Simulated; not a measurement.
**MgGeH (quartet): correlated methods under varied settings at distance Mg2–H3 = 2.314 Å**

What do other methods and options give for MgGeH (quartet) at this geometry, and how long do they take?

Program: an electronic-structure code, Gaussian basis. Level of theory: the settings change from run to run. These are calculated values, not measurements.

18 further runs of the same task are left out: 15 that didn't finish, 3 set aside as unsound or not needed.

## (1) What is computed

The geometry derives from a PBE0/def2-TZVP stationary point (not a proven minimum). One bond is set to the value named and the two fragments are kept rigid. No spin-orbit coupling is included. The filled d shell of Ge may be among the frozen orbitals whatever the setting's name suggests; the logs give the count.

3 atoms, charge 0, spin multiplicity 4.

Atoms are counted from 1 here; the program's logs count them from 0.

Bond lengths: Ge1–Mg2 2.553 Å.

## (2) HF/6-31G

in.yaml

```yaml
crystal:
  periodic: [false, false, false]
  atoms:
    - {symbol: Ge, position_ang: [0.000000, 0.000000, 2.473079]}
    - {symbol: Mg, position_ang: [0.000000, 0.000000, -0.079539]}
    - {symbol: H, position_ang: [0.000000, 0.000000, -2.393539]}
basis:
  gaussian: {orbitals: 6-31G}
magnetization: {spin_polarized: false, initial_magnetization: 3}
hamiltonian: {xc: hf, pseudopotentials: {relativity: scalar}}
output: {orbitals: {seedname: orbitals}}
```

The run is started by

```sh
dft run in.yaml --threads 1 --pin off --events-out ev --progress --plain --max-ram 2393MiB
```

The program printed:

```text
Functional definition: HF
  name "HF"
  cite "Fock, Z. Phys. 61, 126 (1930) doi:10.1007/BF01340294"
  parent pbe
  exchange = exact_x
  correlation = 0
417 factors; integrals over basis functions are off by at most 2.5e-4 eV
mean field evaluation 1: about -62388.7908 eV, gradient 7.1e0 eV
mean field evaluation 2: about -62388.8176 eV, gradient 7.2e0 eV
mean field evaluation 4: about -62389.6445 eV, gradient 1.9e0 eV
mean field evaluation 8: about -62389.8236 eV, gradient 4.7e-1 eV
mean field evaluation 16: about -62383.6878 eV, gradient 1.6e1 eV
mean field -62389.83279427 eV, -2292.7840658419 hartree, gradient 4.1e-5 eV, S^2 3.750000; 0 other end points of the search recorded, 0 dependent functions left out
reference -62389.83279427 eV, -2292.7840658419 hartree; 24, 21 occupied and 20, 23 virtual orbitals, 417 factors
Total energy: -62389.83279427 eV, -2292.7840658419 hartree
Relativity: scalar
```

Wall time 0.61 s (1 thread of Arm Neoverse V1, shared host).

## (3) CCSD(T) on UHF/6-31G*

in.yaml

```yaml
crystal:
  periodic: [false, false, false]
  atoms:
    - {symbol: Ge, position_ang: [0.000000, 0.000000, 2.473079]}
    - {symbol: Mg, position_ang: [0.000000, 0.000000, -0.079539]}
    - {symbol: H, position_ang: [0.000000, 0.000000, -2.393539]}
basis:
  gaussian: {orbitals: "6-31G*"}
magnetization: {spin_polarized: true, initial_magnetization: 3}
correlation: {method: ccsd_t, electrons: outside_noble_gas}
scf: {omitted_lower_state_checks: [cluster_reference]}
output: {forces: true}
```

Same command.

The program printed:

```text
Functional definition: HF
  name "HF"
  cite "Fock, Z. Phys. 61, 126 (1930) doi:10.1007/BF01340294"
  parent pbe
  exchange = exact_x
  correlation = 0
these checks for a lower state are left out or cut short: cluster_reference
479 factors; integrals over basis functions are off by at most 6.6e-4 eV
mean field evaluation 1: about -61909.9802 eV, gradient 5.7e0 eV
mean field evaluation 2: about -61910.0003 eV, gradient 5.8e0 eV
mean field evaluation 4: about -61910.9206 eV, gradient 1.7e0 eV
mean field evaluation 8: about -61911.0203 eV, gradient 1.6e-1 eV
mean field evaluation 16: about -61910.4514 eV, gradient 4.2e0 eV
mean field -61911.02180672 eV, -2275.1880865991 hartree, gradient 2.8e-6 eV, S^2 3.899174; 2 other end points of the search recorded, 0 dependent functions left out
19 core orbitals not correlated: weight in the atoms' cores, before any rotation towards them, 1.000 or more for the frozen orbitals, at most 0.000 for the correlated occupied ones
reference -61911.02180672 eV, -2275.1880865991 hartree; 5, 2 occupied and 32, 35 virtual orbitals, 479 factors
second order -1.93509311 eV of doubles, -0.00000000 eV of singles
cycle   1  -2.37318450 eV  change   -4.4e-1 eV  update   7.4e-2
cycle   2  -2.60587262 eV  change   -2.3e-1 eV  update   4.3e-2
cycle   3  -2.68504702 eV  change   -7.9e-2 eV  update   2.6e-2
cycle   4  -2.70365679 eV  change   -1.9e-2 eV  update   1.2e-2
cycle   5  -2.71380949 eV  change   -1.0e-2 eV  update   6.2e-3
cycle   6  -2.71610865 eV  change   -2.3e-3 eV  update   2.5e-3
cycle   7  -2.71740199 eV  change   -1.3e-3 eV  update   1.2e-3
cycle   8  -2.71791252 eV  change   -5.1e-4 eV  update   6.4e-4
cycle   9  -2.71780745 eV  change    1.1e-4 eV  update   2.9e-4
cycle  10  -2.71789850 eV  change   -9.1e-5 eV  update   1.2e-4
cycle  11  -2.71789625 eV  change    2.2e-6 eV  update   5.6e-5
cycle  12  -2.71790242 eV  change   -6.2e-6 eV  update   2.7e-5
cycle  13  -2.71788565 eV  change    1.7e-5 eV  update   1.2e-5
cycle  14  -2.71788489 eV  change    7.6e-7 eV  update   5.0e-6
cycle  15  -2.71788486 eV  change    2.9e-8 eV  update   2.2e-6
cycle  16  -2.71788503 eV  change   -1.7e-7 eV  update   9.9e-7
cycle  17  -2.71788465 eV  change    3.8e-7 eV  update   4.3e-7
perturbative correction -0.07681011 eV, -0.0028227194 hartree
the calculation of the forces begins
Total energy: -61913.81650148 eV, -2275.2907897372 hartree
Atom 0 at     0.000000     0.000000     2.473079 Å, force    -0.000000     0.000000     0.127892 eV/Å
Atom 1 at     0.000000     0.000000    -0.079539 Å, force     0.000000    -0.000000    -1.941725 eV/Å
Atom 2 at     0.000000     0.000000    -2.393539 Å, force    -0.000000     0.000000     1.813833 eV/Å
Dipole moment:     0.000000    -0.000000     0.023952 e Å
Checks for a lower state left out: cluster_reference
```

Wall time 3.8 s (1 thread of Arm Neoverse V1, shared host).

From the report: ⟨S²⟩ of the determinant 3.899 (pure quartet: 3.75); correlation -2.7947 eV; T1 0.048; largest double amplitude 0.08.

## (4) NEVPT4(SD)(5,6)/cc-pVDZ

in.yaml

```yaml
crystal:
  periodic: [false, false, false]
  atoms:
    - {symbol: Ge, position_ang: [0.000000, 0.000000, 2.473079]}
    - {symbol: Mg, position_ang: [0.000000, 0.000000, -0.079539]}
    - {symbol: H, position_ang: [0.000000, 0.000000, -2.393539]}
basis:
  gaussian: {orbitals: cc-pVDZ}
magnetization: {spin_polarized: false, initial_magnetization: 3}
correlation: {method: fic_nevpt4_sd, electrons: outside_noble_gas, active_space: {window: {electrons: 5, orbitals: 6}}}
accuracy: high
scf: {lower_state_search: off}
```

The command is unchanged.

The program printed:

```text
Functional definition: HF
  name "HF"
  cite "Fock, Z. Phys. 61, 126 (1930) doi:10.1007/BF01340294"
  parent pbe
  exchange = exact_x
  correlation = 0
these checks for a lower state are left out or cut short: stability, starts, cluster_reference, orbital_swaps, neighbouring_geometries, increment
965 factors; integrals over basis functions are off by at most 4.4e-9 eV
mean field evaluation 1: about -61917.1275 eV, gradient 5.3e0 eV
mean field evaluation 2: about -61917.1567 eV, gradient 5.4e0 eV
mean field evaluation 4: about -61918.0303 eV, gradient 1.8e0 eV
mean field evaluation 8: about -61918.1505 eV, gradient 3.4e-1 eV
mean field evaluation 16: about -61918.1563 eV, gradient 4.6e-7 eV
mean field -61918.15631693 eV, -2275.4502750134 hartree, gradient 1.3e-8 eV, S^2 3.750000; 0 other end points of the search recorded, 0 dependent functions left out
reference -61918.15631693 eV, -2275.4502750134 hartree; 24, 21 occupied and 26, 29 virtual orbitals, 965 factors
state -61918.96180122 eV, -2275.4798760150 hartree
state -61918.96180122 eV, -2275.4798760150 hartree; corrected -61921.14921207 eV, -2275.5602618813 hartree
Total energy: -61921.14921207 eV, -2275.5602618813 hartree
Checks for a lower state left out: stability, starts, cluster_reference, orbital_swaps, neighbouring_geometries, increment
```

Run time: 5.5 s. Hardware: 1 thread of Arm Neoverse V1, shared host.

From the report: 32 determinants; active occupations 1.91, 1.00, 1.00, 1.00, 0.08, 0.01.

## (5) CCSD(T) on UHF/6-31G

in.yaml

```yaml
crystal:
  periodic: [false, false, false]
  atoms:
    - {symbol: Ge, position_ang: [0.000000, 0.000000, 2.473079]}
    - {symbol: Mg, position_ang: [0.000000, 0.000000, -0.079539]}
    - {symbol: H, position_ang: [0.000000, 0.000000, -2.393539]}
basis:
  gaussian: {orbitals: 6-31G}
magnetization: {spin_polarized: true, initial_magnetization: 3}
correlation: {method: ccsd_t, electrons: valence, diis_vectors: 4}
```

The command is unchanged.

The program printed:

```text
Functional definition: HF
  name "HF"
  cite "Fock, Z. Phys. 61, 126 (1930) doi:10.1007/BF01340294"
  parent pbe
  exchange = exact_x
  correlation = 0
416 factors; integrals over basis functions are off by at most 2.6e-4 eV
mean field evaluation 1: about -61908.4974 eV, gradient 5.5e0 eV
mean field evaluation 2: about -61908.5148 eV, gradient 5.5e0 eV
mean field evaluation 4: about -61909.4066 eV, gradient 1.5e0 eV
mean field evaluation 8: about -61909.5047 eV, gradient 1.4e-1 eV
mean field evaluation 16: about -61909.4468 eV, gradient 7.6e-1 eV
mean field evaluation 32: about -61906.5825 eV, gradient 5.5e-1 eV
mean field evaluation 64: about -61906.4309 eV, gradient 2.3e-3 eV
mean field evaluation 96: about -61906.6677 eV, gradient 1.2e-1 eV
mean field evaluation 128: about -61905.4965 eV, gradient 2.7e-1 eV
mean field -61909.50561018 eV, -2275.1323674040 hartree, gradient 4.4e-6 eV, S^2 3.917288; 4 other end points of the search recorded, 0 dependent functions left out
determinant -61909.50561018 eV, -2275.1323674040 hartree, with singles and doubles -61915.10229357 eV, -2275.3380417250 hartree
determinant -61906.67249977 eV, -2275.0282525168 hartree, with singles and doubles -61912.53929539 eV, -2275.2438532791 hartree
determinant -61906.43093459 eV, -2275.0193751602 hartree, with singles and doubles -61912.65124298 eV, -2275.2479672773 hartree
10 core orbitals not correlated: weight in the atoms' cores, before any rotation towards them, 1.000 or more for the frozen orbitals, at most 0.000 for the correlated occupied ones
reference -61909.50561018 eV, -2275.1323674040 hartree; 14, 11 occupied and 20, 23 virtual orbitals, 416 factors
second order -5.32143650 eV of doubles, -0.00000000 eV of singles
cycle   1  -5.59391560 eV  change    2.8e-3 eV  update   3.2e-3
cycle   2  -5.59645098 eV  change   -2.5e-3 eV  update   2.4e-3
cycle   3  -5.59694078 eV  change   -4.9e-4 eV  update   1.3e-3
cycle   4  -5.59666750 eV  change    2.7e-4 eV  update   5.4e-4
cycle   5  -5.59757949 eV  change   -9.1e-4 eV  update   2.1e-4
cycle   6  -5.59767667 eV  change   -9.7e-5 eV  update   1.1e-4
cycle   7  -5.59782755 eV  change   -1.5e-4 eV  update   5.7e-5
cycle   8  -5.59780877 eV  change    1.9e-5 eV  update   3.4e-5
cycle   9  -5.59776380 eV  change    4.5e-5 eV  update   1.6e-5
cycle  10  -5.59775930 eV  change    4.5e-6 eV  update   7.9e-6
perturbative correction -0.07573634 eV, -0.0027832593 hartree
Total energy: -61915.17910582 eV, -2275.3408645232 hartree
```

It took 4.4 s on 1 thread of Arm Neoverse V1, shared host.

From the report: ⟨S²⟩ of the determinant 3.917 (pure quartet: 3.75); correlation -5.6735 eV; T1 0.027; largest double amplitude 0.09.

## (6) CCSD(T) on UHF/6-31G

Edit in.yaml of step 5 so:

```diff
@@ -9,2 +9,2 @@
 magnetization: {spin_polarized: true, initial_magnetization: 3}
-correlation: {method: ccsd_t, electrons: valence, diis_vectors: 4}
+correlation: {method: ccsd_t, electrons: valence}
```

Launched as before.

The program printed:

```text
Functional definition: HF
  name "HF"
  cite "Fock, Z. Phys. 61, 126 (1930) doi:10.1007/BF01340294"
  parent pbe
  exchange = exact_x
  correlation = 0
416 factors; integrals over basis functions are off by at most 2.6e-4 eV
mean field evaluation 1: about -61908.4974 eV, gradient 5.5e0 eV
mean field evaluation 2: about -61908.5148 eV, gradient 5.5e0 eV
mean field evaluation 4: about -61909.4066 eV, gradient 1.5e0 eV
mean field evaluation 8: about -61909.5047 eV, gradient 1.4e-1 eV
mean field evaluation 16: about -61909.4468 eV, gradient 7.6e-1 eV
mean field evaluation 32: about -61906.5825 eV, gradient 5.5e-1 eV
mean field evaluation 64: about -61906.4309 eV, gradient 2.3e-3 eV
mean field evaluation 96: about -61906.6677 eV, gradient 1.2e-1 eV
mean field evaluation 128: about -61905.4965 eV, gradient 2.7e-1 eV
mean field -61909.50561018 eV, -2275.1323674040 hartree, gradient 4.4e-6 eV, S^2 3.917288; 4 other end points of the search recorded, 0 dependent functions left out
determinant -61909.50561018 eV, -2275.1323674040 hartree, with singles and doubles -61915.10229357 eV, -2275.3380417250 hartree
determinant -61906.67249977 eV, -2275.0282525168 hartree, with singles and doubles -61912.53929539 eV, -2275.2438532791 hartree
determinant -61906.43093459 eV, -2275.0193751602 hartree, with singles and doubles -61912.65124298 eV, -2275.2479672773 hartree
10 core orbitals not correlated: weight in the atoms' cores, before any rotation towards them, 1.000 or more for the frozen orbitals, at most 0.000 for the correlated occupied ones
reference -61909.50561018 eV, -2275.1323674040 hartree; 14, 11 occupied and 20, 23 virtual orbitals, 416 factors
second order -5.32143650 eV of doubles, -0.00000000 eV of singles
cycle   1  -5.59391560 eV  change    2.8e-3 eV  update   3.2e-3
cycle   2  -5.59645098 eV  change   -2.5e-3 eV  update   2.4e-3
cycle   3  -5.59694078 eV  change   -4.9e-4 eV  update   1.3e-3
cycle   4  -5.59666750 eV  change    2.7e-4 eV  update   5.4e-4
cycle   5  -5.59757949 eV  change   -9.1e-4 eV  update   2.1e-4
cycle   6  -5.59783910 eV  change   -2.6e-4 eV  update   1.1e-4
cycle   7  -5.59778072 eV  change    5.8e-5 eV  update   5.0e-5
cycle   8  -5.59778504 eV  change   -4.3e-6 eV  update   3.0e-5
perturbative correction -0.07573825 eV, -0.0027833295 hartree
Total energy: -61915.17913347 eV, -2275.3408655394 hartree
```

Wall time 4.4 s (1 thread of Arm Neoverse V1, shared host).

From the report: ⟨S²⟩ of the determinant 3.917 (pure quartet: 3.75); correlation -5.6735 eV; T1 0.027; largest double amplitude 0.09.

## (7) HF/6-31G

Edit in.yaml of step 6 so:

```diff
@@ -8,3 +8,5 @@
   gaussian: {orbitals: 6-31G}
-magnetization: {spin_polarized: true, initial_magnetization: 3}
-correlation: {method: ccsd_t, electrons: valence}
+magnetization: {spin_polarized: false, initial_magnetization: 3}
+hamiltonian: {xc: hf}
+scf: {lower_state_search: light}
+output: {orbitals: {seedname: orbitals}}
```

The command is unchanged.

The program printed:

```text
Functional definition: HF
  name "HF"
  cite "Fock, Z. Phys. 61, 126 (1930) doi:10.1007/BF01340294"
  parent pbe
  exchange = exact_x
  correlation = 0
416 factors; integrals over basis functions are off by at most 2.6e-4 eV
mean field evaluation 1: about -61908.3317 eV, gradient 5.2e0 eV
mean field evaluation 2: about -61908.3495 eV, gradient 5.3e0 eV
mean field evaluation 4: about -61909.2217 eV, gradient 1.9e0 eV
mean field evaluation 8: about -61909.3981 eV, gradient 1.4e-1 eV
mean field evaluation 16: about -61906.2904 eV, gradient 4.5e0 eV
mean field -61909.39897333 eV, -2275.1284485721 hartree, gradient 1.7e-5 eV, S^2 3.750000; 0 other end points of the search recorded, 0 dependent functions left out
reference -61909.39897333 eV, -2275.1284485721 hartree; 24, 21 occupied and 20, 23 virtual orbitals, 416 factors
Total energy: -61909.39897333 eV, -2275.1284485721 hartree
```

Run time: 0.7 s. Hardware: 1 thread of Arm Neoverse V1, shared host.

## (8) HF/def2-SVPD

in.yaml

```yaml
crystal:
  periodic: [false, false, false]
  atoms:
    - {symbol: Ge, position_ang: [0.000000, 0.000000, 2.473079]}
    - {symbol: Mg, position_ang: [0.000000, 0.000000, -0.079539]}
    - {symbol: H, position_ang: [0.000000, 0.000000, -2.393539]}
basis:
  gaussian: {orbitals: def2-SVPD}
magnetization: {spin_polarized: true, initial_magnetization: 3}
hamiltonian: {xc: hf, pseudopotentials: {relativity: scalar}}
output: {orbitals: {seedname: orbitals}}
```

Same command.

The program printed:

```text
Functional definition: HF
  name "HF"
  cite "Fock, Z. Phys. 61, 126 (1930) doi:10.1007/BF01340294"
  parent pbe
  exchange = exact_x
  correlation = 0
597 factors; integrals over basis functions are off by at most 3.7e-4 eV
mean field evaluation 1: about -62382.9430 eV, gradient 5.5e0 eV
mean field evaluation 2: about -62382.9636 eV, gradient 5.6e0 eV
mean field evaluation 4: about -62383.8354 eV, gradient 1.3e0 eV
mean field evaluation 8: about -62383.9046 eV, gradient 1.3e-1 eV
mean field evaluation 16: about -62383.2065 eV, gradient 3.6e0 eV
mean field evaluation 32: about -62383.7401 eV, gradient 5.9e-1 eV
mean field evaluation 64: about -62383.9049 eV, gradient 1.2e-1 eV
mean field -62383.90585811 eV, -2292.5662549553 hartree, gradient 4.3e-5 eV, S^2 3.895289; 0 other end points of the search recorded, 0 dependent functions left out
reference -62383.90585811 eV, -2292.5662549553 hartree; 24, 21 occupied and 43, 46 virtual orbitals, 597 factors
Total energy: -62383.90585811 eV, -2292.5662549553 hartree
Relativity: scalar
```

Run time: 2.1 s. Hardware: 1 thread of Arm Neoverse V1, shared host.

From the report: ⟨S²⟩ of the determinant 3.895 (pure quartet: 3.75).

## (9) CCSD(T) on ROHF/6-31G*

in.yaml

```yaml
crystal:
  periodic: [false, false, false]
  atoms:
    - {symbol: Ge, position_ang: [0.000000, 0.000000, 2.473079]}
    - {symbol: Mg, position_ang: [0.000000, 0.000000, -0.079539]}
    - {symbol: H, position_ang: [0.000000, 0.000000, -2.393539]}
basis:
  gaussian: {orbitals: "6-31G*"}
magnetization: {spin_polarized: false, initial_magnetization: 3}
hamiltonian: {pseudopotentials: {relativity: none}}
correlation: {method: ccsd_t, electrons: outside_noble_gas}
scf: {omitted_lower_state_checks: [cluster_reference]}
```

The command is unchanged.

The program printed:

```text
Functional definition: HF
  name "HF"
  cite "Fock, Z. Phys. 61, 126 (1930) doi:10.1007/BF01340294"
  parent pbe
  exchange = exact_x
  correlation = 0
these checks for a lower state are left out or cut short: cluster_reference
479 factors; integrals over basis functions are off by at most 6.6e-4 eV
mean field evaluation 1: about -61909.8126 eV, gradient 5.3e0 eV
mean field evaluation 2: about -61909.8343 eV, gradient 5.4e0 eV
mean field evaluation 4: about -61910.7523 eV, gradient 1.9e0 eV
mean field evaluation 8: about -61910.8997 eV, gradient 4.6e-1 eV
mean field evaluation 16: about -61910.9076 eV, gradient 2.9e-6 eV
mean field evaluation 32: about -61908.0233 eV, gradient 4.7e0 eV
mean field -61910.90758450 eV, -2275.1838890101 hartree, gradient 2.9e-6 eV, S^2 3.750000; 1 other end points of the search recorded, 0 dependent functions left out
19 core orbitals not correlated: weight in the atoms' cores, before any rotation towards them, 1.000 or more for the frozen orbitals, at most 0.000 for the correlated occupied ones
reference -61910.90758450 eV, -2275.1838890101 hartree; 5, 2 occupied and 32, 35 virtual orbitals, 479 factors
second order -2.06075229 eV of doubles, -0.02013052 eV of singles
cycle   1  -2.53302490 eV  change   -4.5e-1 eV  update   7.6e-2
cycle   2  -2.76605071 eV  change   -2.3e-1 eV  update   3.9e-2
cycle   3  -2.80333044 eV  change   -3.7e-2 eV  update   1.8e-2
cycle   4  -2.80739843 eV  change   -4.1e-3 eV  update   8.5e-3
cycle   5  -2.80955668 eV  change   -2.2e-3 eV  update   5.2e-3
cycle   6  -2.81019929 eV  change   -6.4e-4 eV  update   2.4e-3
cycle   7  -2.81113982 eV  change   -9.4e-4 eV  update   1.2e-3
cycle   8  -2.81154390 eV  change   -4.0e-4 eV  update   4.3e-4
cycle   9  -2.81143200 eV  change    1.1e-4 eV  update   1.6e-4
cycle  10  -2.81145209 eV  change   -2.0e-5 eV  update   8.2e-5
cycle  11  -2.81145482 eV  change   -2.7e-6 eV  update   4.2e-5
cycle  12  -2.81146645 eV  change   -1.2e-5 eV  update   2.0e-5
cycle  13  -2.81145933 eV  change    7.1e-6 eV  update   8.8e-6
cycle  14  -2.81145326 eV  change    6.1e-6 eV  update   3.6e-6
perturbative correction -0.08183398 eV, -0.0030073434 hartree
Total energy: -61913.80087175 eV, -2275.2902153551 hartree
Checks for a lower state left out: cluster_reference
```

It took 2 s on 1 thread of Arm Neoverse V1, shared host.

From the report: correlation -2.8933 eV; T1 0.039; largest double amplitude 0.10.

## (10) CISDT/6-31G

in.yaml

```yaml
crystal:
  periodic: [false, false, false]
  atoms:
    - {symbol: Ge, position_ang: [0.000000, 0.000000, 2.473079]}
    - {symbol: Mg, position_ang: [0.000000, 0.000000, -0.079539]}
    - {symbol: H, position_ang: [0.000000, 0.000000, -2.393539]}
basis:
  gaussian: {orbitals: 6-31G}
magnetization: {spin_polarized: false, initial_magnetization: 3}
correlation: {active_space: {ras: {orbitals: [2, 3, 20], electrons: 7, max_holes: 3, max_particles: 3}, fixed_orbitals: true}}
```

The command is unchanged.

The program printed:

```text
Functional definition: HF
  name "HF"
  cite "Fock, Z. Phys. 61, 126 (1930) doi:10.1007/BF01340294"
  parent pbe
  exchange = exact_x
  correlation = 0
416 factors; integrals over basis functions are off by at most 2.6e-4 eV
mean field evaluation 1: about -61908.3317 eV, gradient 5.2e0 eV
mean field evaluation 2: about -61908.3495 eV, gradient 5.3e0 eV
mean field evaluation 4: about -61909.2217 eV, gradient 1.9e0 eV
mean field evaluation 8: about -61909.3981 eV, gradient 1.4e-1 eV
mean field evaluation 16: about -61907.8609 eV, gradient 2.5e0 eV
mean field -61909.39897333 eV, -2275.1284485721 hartree, gradient 5.3e-6 eV, S^2 3.750000; 1 other end points of the search recorded, 0 dependent functions left out
reference -61909.39897333 eV, -2275.1284485721 hartree; 24, 21 occupied and 20, 23 virtual orbitals, 416 factors
state -61911.15141314 eV, -2275.1928495473 hartree
Total energy: -61911.15141314 eV, -2275.1928495473 hartree
```

Wall time 10 s (1 thread of Arm Neoverse V1, shared host).

From the report: 84,857 determinants.

## (11) All runs side by side

Where basis and cores are those of an earlier FCI/6-31G run (-61911.1934 eV), and the state is the same kind, the miss against it is given.

```tsv
level	correlated	functions	energy (eV)	from FCI (meV)	time
HF/6-31G (relativity set)		44	-62389.8328		0.61 s
CCSD(T) on UHF/6-31G*	outside noble gas	56	-61913.8165		3.8 s
NEVPT4(SD)(5,6)/cc-pVDZ	outside noble gas	50	-61921.1492		5.5 s
CCSD(T) on UHF/6-31G	valence	44	-61915.1791		4.4 s
CCSD(T) on UHF/6-31G	valence	44	-61915.1791		4.4 s
HF/6-31G		44	-61909.3990	1794.5	0.7 s
HF/def2-SVPD (relativity set)		67	-62383.9059		2.1 s
CCSD(T) on ROHF/6-31G*	outside noble gas	56	-61913.8009		2 s
CISDT/6-31G	outside noble gas	44	-61911.1514	42.0	10 s
```

## (12) Outcome

```
quantity                              value
    runs                                  9
quickest  HF/6-31G (relativity set), 0.61 s
 slowest                  CISDT/6-31G, 10 s
```

Total energies in different bases, with other cores or another treatment of relativity can't be set against each other. CISDT/6-31G took 16 times as long as HF/6-31G (relativity set); the jobs differ in more than the method. Hartree-Fock, CASSCF and CASCI lack dynamic correlation by design.
